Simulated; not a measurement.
## Molecular dynamics of Cu7Si4Se12, charge -1

Input file:

```yaml
accuracy: low
crystal:
  lattice:
    - [1.229941, 5.920458, 6.404744]
    - [1.229941, -5.920458, 6.404744]
    - [6.737686, 0.0, 0.0]
  atoms:
    - { symbol: Si, position: [0.6772981, 0.8470239, 0.2672235] }
    - { symbol: Si, position: [0.5970239, 0.4272981, 0.5172235] }
    - { symbol: Cu, position: [0.9965078, 0.5061156, 0.2606958] }
    - { symbol: Cu, position: [0.3370751, 0.1630827, 0.2528369] }
    - { symbol: Cu, position: [0.9130827, 0.0870751, 0.5028369] }
    - { symbol: Se, position: [0.1460293, 0.9765448, 0.3247665] }
    - { symbol: Se, position: [0.2265448, 0.3960293, 0.0747665] }
    - { symbol: Se, position: [0.5715029, 0.0553721, 0.0774937] }
    - { symbol: Se, position: [0.8053721, 0.3215029, 0.3274937] }
    - { symbol: Se, position: [0.9939319, 0.1510159, 0.8183381] }
    - { symbol: Se, position: [0.4010159, 0.2439319, 0.5683381] }
    - { symbol: Si, position: [0.1772981, 0.3470239, 0.7672235] }
    - { symbol: Si, position: [0.0970239, 0.9272981, 0.0172235] }
    - { symbol: Cu, position: [0.4965078, 0.0061156, 0.7606958] }
    - { symbol: Cu, position: [0.7561156, 0.2465078, 0.0106958] }
    - { symbol: Cu, position: [0.8370751, 0.6630827, 0.7528369] }
    - { symbol: Cu, position: [0.4130827, 0.5870751, 0.0028369] }
    - { symbol: Se, position: [0.6460293, 0.4765448, 0.8247665] }
    - { symbol: Se, position: [0.7265448, 0.8960293, 0.5747665] }
    - { symbol: Se, position: [0.0715029, 0.5553721, 0.5774937] }
    - { symbol: Se, position: [0.3053721, 0.8215029, 0.8274937] }
    - { symbol: Se, position: [0.4939319, 0.6510159, 0.3183381] }
    - { symbol: Se, position: [0.9010159, 0.7439319, 0.0683381] }
total_charge: -1
basis:
  ecutwfc: 420.0
kpoints:
  mp_grid: { grid: [1, 1, 2] }
hamiltonian:
  xc: pbe
scf:
  occupations: { method: fermi_dirac, width: 0.05 }
  lower_state_search: "off"
md:
  timestep: 2
  n_steps: 180
  ensemble: nvt_nose_hoover
  temperature: 700.0
  initial_velocities: maxwell_boltzmann
  seed: 817179
  nose_hoover: { tau: 100.0, chain_length: 3 }
```

Run as:

```bash
$ dft run input.yaml --threads 2 --pin off --max-ram 5120MiB --backend cpu --events-out ev --progress --plain --runs-dir out
```

It starts from an unrelaxed structure (largest force component 0.57 eV/Å).

Output, in part (step lines):

```
md step     0: t =     0.00 fs  T =   700.0 K  F+E_penalty+E_count = -114546.30349468 eV  E_kin = 1.990604 eV  conserved = -114544.31289070 eV  (14 SCF iters)
md step     1: t =     2.00 fs  T =   695.1 K  F+E_penalty+E_count = -114546.28953907 eV  E_kin = 1.976760 eV  conserved = -114544.31278004 eV  (10 SCF iters)
md step     2: t =     4.00 fs  T =   682.6 K  F+E_penalty+E_count = -114546.25369080 eV  E_kin = 1.941105 eV  conserved = -114544.31260153 eV  (10 SCF iters)
md step     3: t =     6.00 fs  T =   663.3 K  F+E_penalty+E_count = -114546.19849014 eV  E_kin = 1.886187 eV  conserved = -114544.31237265 eV  (10 SCF iters)
md step     4: t =     8.00 fs  T =   638.4 K  F+E_penalty+E_count = -114546.12733053 eV  E_kin = 1.815420 eV  conserved = -114544.31211116 eV  (10 SCF iters)
md step     5: t =    10.00 fs  T =   609.3 K  F+E_penalty+E_count = -114546.04417368 eV  E_kin = 1.732791 eV  conserved = -114544.31183446 eV  (4 SCF iters)
md step     6: t =    12.00 fs  T =   577.6 K  F+E_penalty+E_count = -114545.95326285 eV  E_kin = 1.642570 eV  conserved = -114544.31155928 eV  (4 SCF iters)
md step     7: t =    14.00 fs  T =   544.7 K  F+E_penalty+E_count = -114545.85883904 eV  E_kin = 1.549019 eV  conserved = -114544.31130316 eV  (4 SCF iters)
[... lines left out ...]
md step   180: t =   360.00 fs  T =   962.2 K  F+E_penalty+E_count = -114544.96448671 eV  E_kin = 2.736366 eV  conserved = -114544.31155539 eV  (12 SCF iters)
```

The steps, from the saved trajectory:

```
time (fs)  T (K)  potential energy less start (eV)  conserved less start (meV/atom)
      0.0    700                             0.000                             0.00
     12.0    578                             0.350                             0.06
     24.0    404                             0.852                             0.09
     36.0    334                             1.068                             0.08
     48.0    324                             1.130                             0.07
     60.0    344                             1.120                             0.08
     72.0    411                             0.997                             0.08
     84.0    517                             0.792                             0.04
     96.0    494                             0.967                             0.06
    108.0    388                             1.350                             0.12
    120.0    406                             1.364                             0.08
    132.0    423                             1.381                             0.04
    144.0    316                             1.740                             0.14
    156.0    386                             1.588                             0.10
    168.0    526                             1.254                             0.06
    180.0    568                             1.212                             0.11
    192.0    624                             1.129                             0.06
    204.0    543                             1.431                             0.10
    216.0    438                             1.794                             0.15
    228.0    487                             1.720                             0.13
    240.0    616                             1.437                             0.09
    252.0    655                             1.424                             0.09
    264.0    622                             1.610                             0.14
    276.0    660                             1.591                             0.07
    288.0    557                             1.968                             0.11
    300.0    457                             2.322                             0.19
    312.0    618                             1.943                             0.11
    324.0    750                             1.669                             0.05
    336.0    672                             1.991                             0.20
    348.0    813                             1.674                             0.13
    360.0    962                             1.339                             0.06
```

All steps were run. The conserved energy stayed within 0.22 meV per atom of its start (net change 0.058 meV per atom), so the integration is sound. The mean temperature of the second half is 11 % below the set value. A run of 0.36 ps of so small a system gives no equilibrium averages. Limits of this set-up: coarse k mesh, low accuracy level, charged cell in a uniform background, uncorrected.

Mean squared displacements from the first frame to the last, about the centre of mass: Si 0.04 Å², Cu 0.47 Å², Se 0.05 Å².

Last frame:

```xyz
23
Lattice="1.2299 5.9205 6.4047 1.2299 -5.9205 6.4047 6.7377 0.0000 0.0000" Properties=species:S:1:pos:R:3
Si 3.668 -0.938 9.584
Si 4.719 0.853 6.463
Cu 3.897 2.992 9.890
Cu 2.066 0.851 3.268
Cu 4.545 4.861 6.424
Se 3.385 -5.056 7.278
Se 1.082 -1.017 4.145
Se 1.506 3.031 3.878
Se 3.666 2.763 7.183
Se 6.849 4.787 7.240
Se 4.524 0.881 3.902
Si 5.606 -1.048 3.335
Si 1.229 -4.998 6.727
Cu 6.682 4.245 2.742
Cu 1.419 2.888 6.379
Cu 7.073 0.978 9.815
Cu 1.107 -1.134 6.504
Se 6.810 1.144 7.297
Se 5.756 -1.148 10.389
Se 4.713 -2.950 4.254
Se 6.751 -3.209 7.313
Se 3.439 -0.980 7.141
Se 2.562 1.075 10.477
```

Run time: 16 min on 2 threads of Arm Neoverse V2, with other jobs on the host, peak memory 1.3 GiB.
